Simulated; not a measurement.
# Ta2H: energies, forces and stress near the listed structure

How do energy, forces, pressure and gap of Ta2H change under moves of single atoms, distortions that keep the symmetry? Each case is one self-consistent run.

Method: DFT PBEsol, scalar-relativistic, plane waves, PAW.

## (1) The system as given

Symmetry: C2/m, No. 12, monoclinic system. Conventional cell: a = 4.851 Å, b = 3.248 Å, c = 4.884 Å, α = 90.00°, β = 96.98°, γ = 90.00°. Ta (site symmetry m) has 1 H at 1.93 Å as nearest neighbours. H (site symmetry 2/m) is surrounded by 2 Ta at 1.93 Å.

Coordinates:

```cif
data_structure
_symmetry_space_group_name_H-M 'C2/m'
_symmetry_Int_Tables_number 12
_cell_length_a 4.8510
_cell_length_b 3.2483
_cell_length_c 4.8839
_cell_angle_alpha 90.000
_cell_angle_beta 96.985
_cell_angle_gamma 90.000
_cell_volume 76.39
loop_
_atom_site_label
_atom_site_type_symbol
_atom_site_symmetry_multiplicity
_atom_site_Wyckoff_symbol
_atom_site_fract_x
_atom_site_fract_y
_atom_site_fract_z
_atom_site_occupancy
Ta1 Ta 4 i 0.23364 0.00000 0.26256 1
H1 H 2 b 0.50000 0.00000 0.00000 1
```

The structure comes from the Materials Project (structure only).

## (2) A change within the space group

What differs from the listed cell: strain xx, yy, zz, yz, xz, xy = -8.6, +2.7, -2.0, +0.0, -0.7, +0.0 %; atoms moved by 0.25 Å root mean square, at most 0.31 Å.

input.yaml reads:

```yaml
crystal:
  lattice:
    - [2.2158651115, -1.6676990987, -0.0179729637]
    - [2.2158651115, 1.6676990987, -0.0179729637]
    - [-0.5785032953, 0.0, 4.756686088]
  atoms:
    - { symbol: Ta, position: [0.1738767426, 0.1738767426, 0.2339333456] }
    - { symbol: Ta, position: [0.8261232574, 0.8261232574, 0.7660666544] }
    - { symbol: H, position: [0.5, 0.5, 0.0] }
basis:
  ecutwfc: 420
kpoints:
  mp_grid: { grid: [16, 16, 10] }
hamiltonian:
  xc: pbesol
scf:
  occupations: { method: gaussian, width: 0.1 }
output:
  forces: true
  stress: true
  eigenvalues: true
```

Started as:

```bash
> dft run input.yaml --threads 1 --pin off --max-ram 1331MiB --backend cpu --events-out ev --progress --plain --runs-dir out
```

The log of the run, cut to the lines that bear on the results:

```text
Warning: RAYON_NUM_THREADS=1 ignored (pool sized by the plan → 1); use --threads N
[...]
Pseudopotentials: kind: paw
Pseudopotential: Ta, paw, valence charge 13, recommended cutoff 420 eV (normal), Ta.paw
Pseudopotential: H, paw, valence charge 1, recommended cutoff 420 eV (normal), H.paw
Functional definition: PBEsol
[...]
Crystal: 3 atoms, lattice volume = 35.121 Å³
Basis set: ecut = 420 eV, 691 PW (Γ), exchange–correlation on 40×40×72 points (8 copies of the dense FFT grid, shifted against one another)
Bands: 18, of which v1, the nominal top of the filled ones, is band 14 counted from 1 (13 counted from 0)
Symmetry: 4 space group operations
Space group: C2/m (ITA 12), of the structure as read, at distance tolerance 3.3e-5 Å
k-points: 690 of 2560
[...]
SCF iter   1: F=—  HF=-19628.011309 eV  |F-HF|=—  |Δ(HF+E_count)|=         —  Δρ=1.03e-2  dr2=2.53e-2  ethr=1.77e-3  ⟨swp⟩=5.4  Hψ=57502  notcnv=0
[...]
SCF iter   6: F=-19628.003565 eV  HF=-19628.003565 eV  |F-HF|=1.25e-8  |Δ(HF+E_count)|=   3.00e-7  Δρ=1.79e-5  dr2=5.08e-8  ethr=3.70e-10  ⟨swp⟩=6.5  Hψ=57215  notcnv=0
[...]
SCF converged after 6 iterations
Free energy (F): -19628.003565 eV
[...]
E sigma→0 (E₀):  -19627.998746 eV
Entropy (-TS):   -0.009638 eV (-3.213 meV/atom)
Fermi energy:    19.898592 eV
[...]
--- Forces (eV/Å), atoms counted from 1 ---
  atom   1  Ta     1.09719737     0.00000000     3.72953199
  atom   2  Ta    -1.09719737    -0.00000000    -3.72953199
  atom   3  H     -0.00000000     0.00000000     0.00000000
[...]
--- Stress (GPa, compression-positive) ---
       31.175158       0.000000      -2.209872
        0.000000      10.935311       0.000000
       -2.209868       0.000000      29.113595
  P = ⅓ Tr σ = 23.7414 GPa (237.414 kbar)
--- Band table (eV; the first three rows and the last of 690) ---
  k-point 0: bands = ["-47.3268", "-47.1542", "-14.7653", "-13.4814", "-13.3708", "-13.2726", "-13.2679", "-12.9697", "9.3608", "14.7042", "17.5185", "17.7559", "18.5039", "20.2667", "22.1828", "22.7911", "23.1845", "24.1781"]
[...]
```

Run time: 38 s. Hardware: 1 thread of an x86-64 CPU, shared host; peak memory 0.62 GiB.

## (3) A single atom displaced

The change: atom 2 (Ta) moved by 0.37 Å.

input.yaml reads:

```yaml
crystal:
  lattice:
    - [2.4255011783, -1.62415549, 0.0]
    - [2.4255011783, 1.62415549, 0.0]
    - [-0.5939143098, 0.0, 4.8476382269]
  atoms:
    - { symbol: Ta, position: [0.23364374, 0.23364374, 0.26256264] }
    - { symbol: Ta, position: [0.8184450224, 0.780215924, 0.6730307386] }
    - { symbol: H, position: [0.5, 0.5, 0.0] }
basis:
  ecutwfc: 420
kpoints:
  mp_grid: { grid: [16, 16, 10] }
hamiltonian:
  xc: pbesol
scf:
  occupations: { method: gaussian, width: 0.1 }
output:
  forces: true
  stress: true
  eigenvalues: true
```

Started as:

```bash
> dft run input.yaml --threads 1 --pin off --max-ram 1331MiB --backend cpu --events-out ev --progress --plain --runs-dir out
```

The log of the run, cut to the lines that bear on the results:

```text
Warning: RAYON_NUM_THREADS=1 ignored (pool sized by the plan → 1); use --threads N
[...]
[... 4 set-up lines as earlier in the session ...]
[...]
Crystal: 3 atoms, lattice volume = 38.193 Å³
Basis set: ecut = 420 eV, 741 PW (Γ), exchange–correlation on 40×40×72 points (8 copies of the dense FFT grid, shifted against one another)
Bands: 18, of which v1, the nominal top of the filled ones, is band 14 counted from 1 (13 counted from 0)
Symmetry: 1 space group operations
Space group: P1 (ITA 1), of the structure as read, at distance tolerance 3.4e-5 Å
k-points: 1284 of 2560 (time reversal used)
[...]
SCF iter   1: F=—  HF=-19628.321154 eV  |F-HF|=—  |Δ(HF+E_count)|=         —  Δρ=6.94e-3  dr2=1.22e-2  ethr=1.77e-3  ⟨swp⟩=5.5  Hψ=103918  notcnv=0
[...]
SCF iter   7: F=-19628.317638 eV  HF=-19628.317638 eV  |F-HF|=4.37e-9  |Δ(HF+E_count)|=   4.39e-9  Δρ=6.34e-6  dr2=7.82e-9  ethr=3.70e-10  ⟨swp⟩=4.6  Hψ=75011  notcnv=0
[...]
SCF converged after 7 iterations
Free energy (F): -19628.317638 eV
[...]
E sigma→0 (E₀):  -19628.313051 eV
Entropy (-TS):   -0.009173 eV (-3.058 meV/atom)
Fermi energy:    18.103753 eV
[...]
--- Forces (eV/Å), atoms counted from 1 ---
  atom   1  Ta     0.26746192    -0.57530794    -3.33746110
  atom   2  Ta    -1.06387437     0.55224546     3.87441845
  atom   3  H      0.79641245     0.02306335    -0.53698564
[...]
--- Stress (GPa, compression-positive) ---
       -0.731722       0.627118      -1.636963
        0.627118       6.886113       2.723582
       -1.636960       2.723582      12.807436
  P = ⅓ Tr σ = 6.3206 GPa (63.206 kbar)
--- Band table (eV; the first three rows and the last of 1284) ---
  k-point 0: bands = ["-49.2418", "-49.0118", "-16.5145", "-15.7064", "-15.2924", "-15.1954", "-15.1411", "-15.0269", "8.4555", "13.2154", "15.7866", "16.3885", "18.3850", "18.8240", "18.9215", "20.5012", "21.2641", "21.6384"]
[...]
```

Wall time 2.1 min (1 thread of an x86-64 CPU, shared host); peak memory 1.1 GiB.

## (4) A change within the space group

The change: strain xx, yy, zz, yz, xz, xy = +3.1, +2.2, +1.6, +0.0, -4.0, +0.0 %; atoms moved by 0.03 Å root mean square, at most 0.04 Å.

input.yaml reads:

```yaml
crystal:
  lattice:
    - [2.501079795, -1.6604228821, -0.0970200471]
    - [2.501079795, 1.6604228821, -0.0970200471]
    - [-0.8063262088, 0.0, 4.9494902511]
  atoms:
    - { symbol: Ta, position: [0.2408982386, 0.2408982386, 0.2657722652] }
    - { symbol: Ta, position: [0.7591017614, 0.7591017614, 0.7342277348] }
    - { symbol: H, position: [0.5, 0.5, 0.0] }
basis:
  ecutwfc: 420
kpoints:
  mp_grid: { grid: [16, 16, 10] }
hamiltonian:
  xc: pbesol
scf:
  occupations: { method: gaussian, width: 0.1 }
output:
  forces: true
  stress: true
  eigenvalues: true
  populations: true
```

Started as:

```bash
> dft run input.yaml --threads 1 --pin off --max-ram 1331MiB --backend cpu --events-out ev --progress --plain --runs-dir out
```

The log of the run, cut to the lines that bear on the results:

```text
Warning: RAYON_NUM_THREADS=1 ignored (pool sized by the plan → 1); use --threads N
[...]
[... 4 set-up lines as earlier in the session ...]
[...]
Crystal: 3 atoms, lattice volume = 40.849 Å³
Basis set: ecut = 420 eV, 785 PW (Γ), exchange–correlation on 48×48×72 points (8 copies of the dense FFT grid, shifted against one another)
Bands: 18, of which v1, the nominal top of the filled ones, is band 14 counted from 1 (13 counted from 0)
[... 1 set-up line as earlier in the session ...]
Space group: C2/m (ITA 12), of the structure as read, at distance tolerance 3.4e-5 Å
k-points: 690 of 2560
[...]
SCF iter   1: F=—  HF=-19628.803800 eV  |F-HF|=—  |Δ(HF+E_count)|=         —  Δρ=6.03e-3  dr2=1.01e-2  ethr=1.77e-3  ⟨swp⟩=5.3  Hψ=54014  notcnv=0
[...]
SCF converged after 6 iterations
Free energy (F): -19628.801230 eV
[...]
E sigma→0 (E₀):  -19628.797442 eV
Entropy (-TS):   -0.007575 eV (-2.525 meV/atom)
Fermi energy:    16.759427 eV
[...]
--- Forces (eV/Å), atoms counted from 1 ---
  atom   1  Ta    -0.14505810    -0.00000000    -0.29910560
  atom   2  Ta     0.14505810     0.00000000     0.29910560
  atom   3  H      0.00000000     0.00000000    -0.00000000
[...]
--- Stress (GPa, compression-positive) ---
      -17.313749       0.000000       5.314595
        0.000000     -14.508231       0.000000
        5.314595       0.000000     -15.425307
  P = ⅓ Tr σ = -15.7491 GPa (-157.491 kbar)
--- Band table (eV; the first three rows and the last of 690) ---
  k-point 0: bands = ["-50.8511", "-50.7744", "-17.7972", "-17.1684", "-16.9794", "-16.9582", "-16.9309", "-16.9203", "7.2355", "12.3162", "14.8056", "15.5097", "16.5196", "17.2018", "18.1892", "18.3912", "18.5181", "20.4160"]
[...]
--- Löwdin populations: 3 sites ---
  site symbol       q [e]
     0     Ta     12.8282
     1     Ta     12.8282
     2      H      1.1298
  spilling = 0.007920 (of n_electrons = 27.000000)
```

Wall time 55 s (1 thread of an x86-64 CPU, shared host); peak memory 0.63 GiB.

Site by site:

```tsv
atom	Löwdin electrons
Ta1	12.83
Ta2	12.83
H3	1.13
```

The Löwdin counts miss 0.21 of the 27 electrons, which the atomic orbitals do not span, so they are no charges.

## (5) A single atom displaced

What differs from the listed cell: atom 2 (Ta) moved by 0.15 Å.

input.yaml reads:

```yaml
crystal:
  lattice:
    - [2.4255011783, -1.62415549, 0.0]
    - [2.4255011783, 1.62415549, 0.0]
    - [-0.5939143098, 0.0, 4.8476382269]
  atoms:
    - { symbol: Ta, position: [0.23364374, 0.23364374, 0.26256264] }
    - { symbol: Ta, position: [0.7701446385, 0.7701446385, 0.7683802631] }
    - { symbol: H, position: [0.5, 0.5, 0.0] }
basis:
  ecutwfc: 420
kpoints:
  mp_grid: { grid: [16, 16, 10] }
hamiltonian:
  xc: pbesol
scf:
  occupations: { method: gaussian, width: 0.1 }
output:
  forces: true
  stress: true
  eigenvalues: true
```

Started as:

```bash
> dft run input.yaml --threads 1 --pin off --max-ram 1331MiB --backend cpu --events-out ev --progress --plain --runs-dir out
```

The log of the run, cut to the lines that bear on the results:

```text
Warning: RAYON_NUM_THREADS=1 ignored (pool sized by the plan → 1); use --threads N
[...]
[... 4 set-up lines as earlier in the session ...]
[...]
Crystal: 3 atoms, lattice volume = 38.193 Å³
Basis set: ecut = 420 eV, 741 PW (Γ), exchange–correlation on 40×40×72 points (8 copies of the dense FFT grid, shifted against one another)
Bands: 18, of which v1, the nominal top of the filled ones, is band 14 counted from 1 (13 counted from 0)
Symmetry: 2 space group operations
Space group: Cm (ITA 8), of the structure as read, at distance tolerance 3.4e-5 Å
k-points: 690 of 2560 (time reversal used)
[...]
SCF iter   1: F=—  HF=-19628.900944 eV  |F-HF|=—  |Δ(HF+E_count)|=         —  Δρ=6.15e-3  dr2=1.66e-2  ethr=1.77e-3  ⟨swp⟩=5.3  Hψ=55847  notcnv=0
[...]
SCF iter   7: F=-19628.896626 eV  HF=-19628.896626 eV  |F-HF|=2.96e-8  |Δ(HF+E_count)|=   8.44e-8  Δρ=6.89e-6  dr2=3.51e-8  ethr=3.70e-10  ⟨swp⟩=5.5  Hψ=44989  notcnv=0
[...]
SCF converged after 7 iterations
Free energy (F): -19628.896626 eV
[...]
E sigma→0 (E₀):  -19628.892820 eV
Entropy (-TS):   -0.007612 eV (-2.537 meV/atom)
Fermi energy:    18.018339 eV
[...]
--- Forces (eV/Å), atoms counted from 1 ---
  atom   1  Ta     0.26103303    -0.00000000     1.60415402
  atom   2  Ta     0.32072283     0.00000000    -2.00226091
  atom   3  H     -0.58175545     0.00000000     0.39810979
[...]
--- Stress (GPa, compression-positive) ---
       -2.508191       0.000000      -0.603990
        0.000000      -3.721453      -0.000000
       -0.603989      -0.000000      -3.050553
  P = ⅓ Tr σ = -3.0934 GPa (-30.934 kbar)
--- Band table (eV; the first three rows and the last of 690) ---
  k-point 0: bands = ["-49.3812", "-49.2843", "-16.4510", "-15.6680", "-15.4593", "-15.4439", "-15.4064", "-15.3930", "8.0390", "13.2832", "16.2321", "16.5608", "17.9884", "18.1660", "19.3698", "19.8893", "20.3860", "21.5076"]
[...]
```

Run time: 69 s. Hardware: 1 thread of an x86-64 CPU, shared host; peak memory 0.73 GiB.

## (6) Summary of results

| step | case | energy (meV/atom) | pressure (GPa) | largest force (eV/Å) | gap on the mesh (eV) |
| --- | --- | --- | --- | --- | --- |
| 2 | a change within the space group | +0.0 | 23.7 | 3.89 | 0.00 |
| 3 | a single atom displaced | -104.8 | 6.3 | 4.06 | 0.00 |
| 4 | a change within the space group | -266.2 | -15.7 | 0.33 | 0.00 |
| 5 | a single atom displaced | -298.0 | -3.1 | 2.03 | 0.00 |

Energies are counted from step 2, with the smearing taken to zero. A gap of 0.00 means none on the mesh at this level.

Among the distorted cells of the listed formula and level the largest force, 4.06 eV/Å, acts on Ta2 in step 3. The pressure is 23.7 GPa in the smallest cell and -15.7 GPa in the largest; between them shape and moved atoms count too. The distorted cells of the listed formula and level show no gap on the mesh. Spin-orbit coupling is left out for Ta.
